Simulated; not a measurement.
**HfO2: stress in a strained cell**

Aim: deform HfO2 (equal xx and yy strain of +1 %) and compute stress, forces and field gradients with LAPW, PAW and all-electron datasets made for the crystal.

Method: DFT LDA, scalar-relativistic.

### Step 1. The starting structure

It takes space group Fm-3m (No. 225, cubic). The conventional cell has a = 5.115 Å, b = 5.115 Å, c = 5.115 Å, α = 90.00°, β = 90.00°, γ = 90.00°. Around Hf (site symmetry m-3m) lie 8 O at 2.21 Å. O (site symmetry -43m) has 4 Hf at 2.21 Å as nearest neighbours.

Structure file:

```xyz
3
Lattice="0.0000 2.5575 2.5575 2.5575 0.0000 2.5575 2.5575 2.5575 0.0000" Properties=species:S:1:pos:R:3 pbc="T T T"
Hf    0.0000    0.0000    0.0000
O     1.2788    1.2788    1.2788
O     3.8363    3.8363    3.8363
```

Atoms are numbered in the order of the input: Hf1, O2, O3.

### Step 2. After the deformation

Space group Fm-3m before, I4/mmm after.

### Step 3. All-electron LAPW

File input.yaml:

```yaml
crystal:
  lattice:
    - [0.0, 2.583075, 2.5575]
    - [2.583075, 0.0, 2.5575]
    - [2.583075, 2.583075, 0.0]
  atoms:
    - { symbol: Hf, position: [0.0, 0.0, 0.0] }
    - { symbol: O, position: [0.25, 0.25, 0.25] }
    - { symbol: O, position: [0.75, 0.75, 0.75] }
kpoints:
  mp_grid: { grid: [9, 9, 9] }
  band_path:
    path:
      - [0.0, 0.0, 0.0]
      - [0.0, 0.5, 0.5]
      - [0.25, 0.75, 0.5]
      - [0.0, 0.5, 0.0]
      - [0.0, 0.0, 0.0]
      - [0.5, 0.5, 0.0]
      - [0.3775125, 0.6224875, 0.0]
      - [-0.3775125, 0.3775125, 0.0]
      - [0.0, 0.0, 0.0]
    npoints: 5
scf:
  occupations: { method: fermi_dirac, width: 0.01 }
hamiltonian:
  xc: lda
  pseudopotentials: { kind: all_electron, lapw: { basis_error: 0.001 } }
output:
  forces: true
  stress: true
  eigenvalues: true
```

Launch:

```
$ dft run input.yaml --threads 1 --pin off --max-ram 6144MiB --backend cpu --events-out ev --progress --plain --runs-dir out
```

Log:

```text
LAPW: plane waves up to 9.793 Å⁻¹, error target 1.0e-3 eV per atom; small_component_spin mean_spin; O in spheres of 0.959 Å, 8 of its electrons in bands, Dirac shells []; Hf in spheres of 1.271 Å, 42 of its electrons in bands, Dirac shells []
Engine: dft
Pseudopotentials: kind: all_electron
Pseudopotential: Hf, LAPW, valence charge 42, Koelling and Harmon's equation, gaussian nucleus
Pseudopotential: O, LAPW, valence charge 8, Koelling and Harmon's equation, gaussian nucleus
Functional definition: SPW92
  exchange = slater_x
  correlation = pw_c
Crystal: 3 atoms, lattice volume = 34.129 Å³
Basis set: ecut = 365.37144357369857 eV, 535 PW (Γ), exchange–correlation at level 2
Bands: 35, of which v1, the nominal top of the filled ones, is band 29 counted from 1 (28 counted from 0)
Symmetry: 16 space group operations
Space group: I4/mmm (ITA 139), of the structure as read, at distance tolerance 3.2e-5 Å
k-points: 75 of 729
Non-local potential: Hf, projectors of the file, none
Non-local potential: O, projectors of the file, none
Initial density: superposition of atomic densities (chi_scale 0.1, normalization cell, long waves kept (reshape's long-wave potential 0.00 eV rms))
Initial wavefunctions: plane waves of lowest kinetic energy (no species holds an atomic orbital)
Functional: x = slater, c = lda
iter 1 solved again at ethr=1.29e-2 eV; its pass at ethr=1.00e-1 eV (dr2=7.46e0 eV) is discarded
SCF iter   1: F=—  HF=-414088.013881 eV  |F-HF|=—  |Δ(HF+E_count)|=         —  Δρ=1.36e-1  dr2=7.46e0  ethr=1.29e-2  ⟨swp⟩=2.0  Hψ=16301  notcnv=0
preconditioner: auto → none  [insulator: Δε(μ)=6.763 eV  Ē_g=19.213 eV  σ=0.010 eV  W_gap=1.00  n_scr=14 (ndim 8)  ℏωp=38.1 eV  f_vac=0.050  D(μ)=0.00/eV (n_scr^D=0)  ε∞_Penn≈4.9]
SCF iter   2: F=—  HF=-414085.516524 eV  |F-HF|=—  |Δ(HF+E_count)|=    2.50e0  Δρ=6.69e-2  dr2=1.49e0  ethr=1.29e-2  ⟨swp⟩=3.0  Hψ=7942  notcnv=0
SCF iter   3: F=—  HF=-414083.917847 eV  |F-HF|=—  |Δ(HF+E_count)|=    1.60e0  Δρ=2.46e-2  dr2=2.50e-1  ethr=2.56e-3  ⟨swp⟩=3.0  Hψ=8624  notcnv=0
iter 4 solved again at ethr=1.43e-5 eV; its pass at ethr=4.30e-4 eV (dr2=8.30e-3 eV) is discarded
SCF iter   4: F=—  HF=-414083.868813 eV  |F-HF|=—  |Δ(HF+E_count)|=         —  Δρ=4.43e-3  dr2=8.30e-3  ethr=1.43e-5  ⟨swp⟩=2.0  Hψ=14047  notcnv=0
the basis was enlarged: its passes take 205.8 KiB over the memory plan, 1 of 1 planned eigensolver slots
SCF iter   5: F=—  HF=-414083.842867 eV  |F-HF|=—  |Δ(HF+E_count)|=   2.59e-2  Δρ=5.66e-3  dr2=1.41e-2  ethr=1.43e-5  ⟨swp⟩=2.0  Hψ=8325  notcnv=0
SCF iter   6: F=—  HF=-414083.837235 eV  |F-HF|=—  |Δ(HF+E_count)|=   5.63e-3  Δρ=2.53e-3  dr2=2.82e-3  ethr=1.43e-5  ⟨swp⟩=2.0  Hψ=8299  notcnv=0
SCF iter   7: F=—  HF=-414083.835664 eV  |F-HF|=—  |Δ(HF+E_count)|=   1.57e-3  Δρ=1.69e-4  dr2=8.74e-6  ethr=4.86e-6  ⟨swp⟩=2.0  Hψ=8299  notcnv=0
SCF iter   8: F=—  HF=-414083.835659 eV  |F-HF|=—  |Δ(HF+E_count)|=   5.25e-6  Δρ=4.88e-5  dr2=1.09e-6  ethr=1.51e-8  ⟨swp⟩=2.6  Hψ=7937  notcnv=0
SCF iter   9: F=-414083.835658 eV  HF=-414083.835658 eV  |F-HF|=5.25e-8  |Δ(HF+E_count)|=   3.90e-7  Δρ=9.43e-6  dr2=4.09e-8  ethr=1.88e-9  ⟨swp⟩=2.0  Hψ=7875  notcnv=0
SCF 1 converged in 9 iterations: F = -414083.835658 eV  dr2 = 4.09e-8
NSCF: frozen V_eff on 41 k-points
SCF converged after 9 iterations
Free energy (F): -414083.835658 eV
Harris-Foulkes:  -414083.835658 eV  (|F-HF|=5.25e-8)
Internal energy: -414083.835658 eV  (E = F + TS)
E sigma→0 (E₀):  -414083.835658 eV
Fermi energy:    16.734139 eV
--- Per-component energies (eV) ---
  E_band       = -5923.702972
  E_kinetic    = 460137.941827
  E_xc         = -8609.587059
  E_electrostatic = -865612.190427  (all electrons and nuclei)
  E_smearing   = -0.000000  (= −TS)
  E_closure    = 0.000000  (closes the sum)
  E_atoms      = -414053.704945  (free atoms, spherical and without spin; not in F)
  Σ components = -414083.835658   (vs F -414083.835658, Δ=0.00e0)
  Basis errors (estimates in eV, not in F): energy 3.8e-4 per atom: plane waves 3.5e-4 (2.0e-4 summed), levels above the bands 0.0e0, relativity 8.9e-9, radial functions 3.6e-5, core shells 1.0e-6; eigenvalues (radial functions only) 6.4e-6; not estimated: angular momenta, meshes, grids; target (lapw.basis_error) 1.0e-3; muffin-tin radii O 0.959 Å, Hf 1.271 Å
--- Forces (eV/Å), atoms counted from 1 ---
  atom   1  Hf    -0.00000000     0.00000000    -0.00000000
  atom   2  O      0.00000000     0.00000000     0.00000000
  atom   3  O      0.00000000     0.00000000     0.00000000
  max |Σ_I F_I| component: 6.94e-18 eV/Å
--- Stress (GPa, compression-positive) ---
      -21.914122       0.000000       0.000000
        0.000000     -21.914122       0.000000
        0.000000       0.000000     -17.589363
  P = ⅓ Tr σ = -20.4725 GPa (-204.725 kbar)
--- Band table (eV; the first three rows and the last of 75) ---
  k-point 0: bands = ["-485.2935", "-485.2935", "-356.8461", "-356.8443", "-356.8443", "-185.2543", "-185.2523", "-185.2291", "-185.2291", "-185.2276", "-46.2017", "-14.7365", "-14.7298", "-14.7298", "-3.2677", "-0.5077", "3.8031", "3.8042", "3.8042", "3.8617", "3.8617", "3.8619", "4.0648", "9.7996", "9.8112", "9.8112", "14.3311", "14.3311", "14.4589", "18.5055", "18.5980", "20.2299", "24.7747", "24.7747", "24.7886"]
  k-point 1: bands = ["-485.2935", "-485.2935", "-356.8461", "-356.8443", "-356.8443", "-185.2543", "-185.2523", "-185.2291", "-185.2291", "-185.2276", "-46.2005", "-14.7770", "-14.7388", "-14.7350", "-3.1160", "-0.6152", "3.8054", "3.8064", "3.8069", "3.8579", "3.8580", "3.8618", "4.0304", "9.9213", "9.9262", "10.1303", "13.9794", "14.1060", "14.2027", "18.7354", "18.8164", "20.7309", "24.2407", "24.5789", "24.5821"]
  k-point 2: bands = ["-485.2935", "-485.2935", "-356.8461", "-356.8443", "-356.8443", "-185.2543", "-185.2523", "-185.2291", "-185.2291", "-185.2276", "-46.1972", "-14.8867", "-14.7511", "-14.7481", "-2.7316", "-0.8612", "3.8105", "3.8112", "3.8154", "3.8494", "3.8498", "3.8621", "3.9624", "10.2203", "10.2261", "10.9177", "13.1967", "13.6592", "13.7299", "19.1396", "19.1853", "21.5043", "23.5542", "24.1815", "24.1833"]
  k-point 74: bands = ["-485.2935", "-485.2935", "-356.8461", "-356.8443", "-356.8443", "-185.2543", "-185.2523", "-185.2291", "-185.2291", "-185.2276", "-46.1869", "-15.0993", "-14.8582", "-14.8333", "-1.5876", "-1.2838", "3.8232", "3.8252", "3.8359", "3.8365", "3.8389", "3.8418", "3.8740", "8.7833", "11.4167", "11.5892", "13.2798", "13.4723", "14.9919", "18.5940", "20.0643", "21.2846", "22.4804", "22.7496", "27.7813"]
```

It took 44 s on 1 thread of Arm Neoverse V2, shared host; peak memory 0.5 GiB.

In short: pressure -20.47 GPa; gap 3.38 eV.

### Step 4. PAW on the default files

File input.yaml:

```yaml
crystal:
  lattice:
    - [0.0, 2.583075, 2.5575]
    - [2.583075, 0.0, 2.5575]
    - [2.583075, 2.583075, 0.0]
  atoms:
    - { symbol: Hf, position: [0.0, 0.0, 0.0] }
    - { symbol: O, position: [0.25, 0.25, 0.25] }
    - { symbol: O, position: [0.75, 0.75, 0.75] }
kpoints:
  mp_grid: { grid: [9, 9, 9] }
scf:
  occupations: { method: fermi_dirac, width: 0.01 }
hamiltonian:
  xc: lda
  pseudopotentials: { kind: paw }
output:
  forces: true
  stress: true
  eigenvalues: true
  efg: { contact_densities: true }
```

Launch:

```
$ dft run input.yaml --threads 1 --pin off --max-ram 6144MiB --backend cpu --events-out ev --progress --plain --runs-dir out
```

Log:

```text
Hf: output.efg is read without spin–orbit coupling, which moves field gradients at and beside such atoms by some per cent and up to a factor of two; PAW files take it under magnetization.noncollinear and magnetization.spin_orbit
[... 1 set-up line as earlier in the session ...]
Pseudopotentials: kind: paw
Pseudopotential: Hf, paw, valence charge 26, recommended cutoff 420 eV (normal)
Pseudopotential: O, paw, valence charge 6, recommended cutoff 420 eV (normal)
[... 3 set-up lines as earlier in the session ...]
Crystal: 3 atoms, lattice volume = 34.129 Å³
Basis set: ecut = 420 eV, 645 PW (Γ)
Bands: 23, of which v1, the nominal top of the filled ones, is band 19 counted from 1 (18 counted from 0)
[... 2 set-up lines as earlier in the session ...]
k-points: 75 of 729
Non-local potential: Hf, projectors of the file, l = 0: 3, l = 1: 2, l = 2: 2, l = 3: 3
Non-local potential: O, projectors of the file, l = 0: 2, l = 1: 2, l = 2: 1
PAW form: soft (Blöchl's): semilocal exchange-correlation on the pseudo side does not see the compensation charge
PAW frozen core: Hf, regenerated for the run's functional, and the local potential with it (the file was generated under x = pbe(κ = 0.804, μ = 0.2195149727645171), c = pbe(β = 0.06672455060314922))
PAW frozen core: O, regenerated for the run's functional, and the local potential with it (the file was generated under x = pbe(κ = 0.804, μ = 0.2195149727645171), c = pbe(β = 0.06672455060314922))
PAW one-centre angular grid: Hf, 590 points (default); XC on 64 Gauss nodes
PAW one-centre angular grid: O, 110 points (default); XC on 64 Gauss nodes
Initial density: superposition of atomic densities (neutral atoms: chi_scale 0, normalization atom), corrected by the library's trained network
Initial wavefunctions: pseudopotential atomic-orbital guess
[... 1 set-up line as earlier in the session ...]
SCF iter   1: F=—  HF=-16592.812045 eV  |F-HF|=—  |Δ(HF+E_count)|=         —  Δρ=1.86e-2  dr2=1.08e-1  ethr=1.77e-3  ⟨swp⟩=4.9  Hψ=6428  notcnv=0
preconditioner: auto → none  [insulator: Δε(μ)=3.239 eV  Ē_g=17.842 eV  σ=0.010 eV  W_gap=1.00  n_scr=14 (ndim 8)  ℏωp=38.1 eV  f_vac=0.070  D(μ)=0.00/eV (n_scr^D=0)  ε∞_Penn≈5.6]
SCF iter   2: F=—  HF=-16592.799756 eV  |F-HF|=—  |Δ(HF+E_count)|=   1.23e-2  Δρ=1.43e-2  dr2=5.36e-2  ethr=2.85e-4  ⟨swp⟩=2.0  Hψ=3738  notcnv=0
SCF iter   3: F=—  HF=-16592.785152 eV  |F-HF|=—  |Δ(HF+E_count)|=   1.46e-2  Δρ=2.36e-3  dr2=7.18e-4  ethr=1.41e-4  ⟨swp⟩=2.0  Hψ=3100  notcnv=0
SCF iter   4: F=—  HF=-16592.784977 eV  |F-HF|=—  |Δ(HF+E_count)|=   1.75e-4  Δρ=4.32e-4  dr2=2.49e-5  ethr=1.89e-6  ⟨swp⟩=2.5  Hψ=3325  notcnv=0
SCF iter   5: F=—  HF=-16592.784950 eV  |F-HF|=—  |Δ(HF+E_count)|=   2.71e-5  Δρ=1.31e-4  dr2=3.20e-6  ethr=6.54e-8  ⟨swp⟩=2.0  Hψ=2906  notcnv=0
SCF iter   6: F=—  HF=-16592.784950 eV  |F-HF|=—  |Δ(HF+E_count)|=   3.53e-7  Δρ=5.17e-5  dr2=8.54e-7  ethr=8.43e-9  ⟨swp⟩=2.0  Hψ=3089  notcnv=0
SCF iter   7: F=-16592.784949 eV  HF=-16592.784949 eV  |F-HF|=2.25e-8  |Δ(HF+E_count)|=   3.34e-7  Δρ=9.32e-6  dr2=2.68e-8  ethr=2.63e-10  ⟨swp⟩=3.0  Hψ=7386  notcnv=0
SCF 1 converged in 7 iterations: F = -16592.784949 eV  dr2 = 2.68e-8
SCF converged after 7 iterations
Free energy (F): -16592.784949 eV
Harris-Foulkes:  -16592.784949 eV  (|F-HF|=2.25e-8)
Internal energy: -16592.784949 eV  (E = F + TS)
E sigma→0 (E₀):  -16592.784949 eV
Fermi energy:    16.489432 eV
--- Per-component energies (eV) ---
  E_band       = 1.703270
  E_kinetic    = 764.811459
  E_local      = -5881.824952  (includes V_loc(G=0)·N_el)
  E_nonlocal   = -1132.615683
  E_hartree    = 2677.778245
  E_xc         = -441.034772
  E_vxc        = -451.178777  (∫ρ·V_xc dr)
  E_paw        = -6977.700018  (= ΣΔE_a)
  E_vpaw       = 1346.936727  (= ΣTr[D̂ρ^β])
  E_aug_tail   = 0.005014  (compensation charges beyond the density's cutoff)
  E_ewald      = -5604.855327
  E_core_change = 2.651086  (= ΣΔE_core)
  E_smearing   = -0.000000  (= −TS)
  E_closure    = -0.000000  (closes the sum)
  Σ components = -16592.784949   (vs F -16592.784949, Δ=0.00e0)
--- Forces (eV/Å), atoms counted from 1 ---
  atom   1  Hf    -0.00000000     0.00000000     0.00000000
  atom   2  O     -0.00000000     0.00000000     0.00000000
  atom   3  O     -0.00000000    -0.00000000     0.00000000
  max |Σ_I F_I| component: 1.73e-18 eV/Å
--- Stress (GPa, compression-positive) ---
      -21.971791       0.000000       0.000000
        0.000000     -21.971791       0.000000
        0.000000       0.000000     -17.649352
  P = ⅓ Tr σ = -20.5310 GPa (-205.310 kbar)
--- PAW observables at the nuclei: V_zz in 10²¹ V/m², potentials from the cell's mean, atoms counted from 1 ---
  atom   1  Hf V_zz =    +1.153755   η = 0.0000   by run symmetry: allowed
            electrostatic potential = -14179.625725 V   contact ρ = 7500152.235617 e/Å³
  atom   2  O  V_zz =    -0.344989   η = 0.0000   by run symmetry: allowed
            electrostatic potential = -630.332264 V   contact ρ = 2124.313251 e/Å³
  atom   3  O  V_zz =    -0.344989   η = 0.0000   by run symmetry: allowed
            electrostatic potential = -630.332264 V   contact ρ = 2124.313251 e/Å³
--- Band table (eV; the first three rows and the last of 75) ---
  k-point 0: bands = ["-46.4549", "-14.9881", "-14.9812", "-14.9812", "-3.5137", "-0.7551", "3.5686", "3.5697", "3.5697", "3.6276", "3.6276", "3.6277", "3.8309", "9.5559", "9.5675", "9.5675", "14.0835", "14.0835", "14.2112", "18.2633", "18.3555", "19.9863", "24.5261"]
  k-point 1: bands = ["-46.4536", "-15.0284", "-14.9903", "-14.9864", "-3.3621", "-0.8625", "3.5708", "3.5719", "3.5724", "3.6237", "3.6239", "3.6277", "3.7967", "9.6771", "9.6818", "9.8850", "13.7323", "13.8592", "13.9560", "18.4923", "18.5731", "20.4870", "23.9923"]
  k-point 2: bands = ["-46.4503", "-15.1382", "-15.0027", "-14.9996", "-2.9777", "-1.1080", "3.5760", "3.5767", "3.5809", "3.6153", "3.6157", "3.6280", "3.7289", "9.9760", "9.9817", "10.6716", "12.9514", "13.4137", "13.4843", "18.8948", "18.9403", "21.2598", "23.3074"]
  k-point 74: bands = ["-46.4400", "-15.3510", "-15.1097", "-15.0848", "-1.8330", "-1.5305", "3.5888", "3.5908", "3.6024", "3.6027", "3.6047", "3.6077", "3.6394", "8.5391", "11.1713", "11.3435", "13.0353", "13.2282", "14.7442", "18.3517", "19.8128", "21.0366", "22.2334"]
```

Wall time 5 s (1 thread of Arm Neoverse V2, shared host); peak memory 0.39 GiB.

Read from it: pressure -20.53 GPa; gap on the k mesh 3.49 eV (an odd mesh misses the zone boundary); Vzz Hf1 1.15 (η = 0.00), O2 -0.34 (η = 0.00) (10²¹ V/m²).

(Continued in part 2 of 2.)
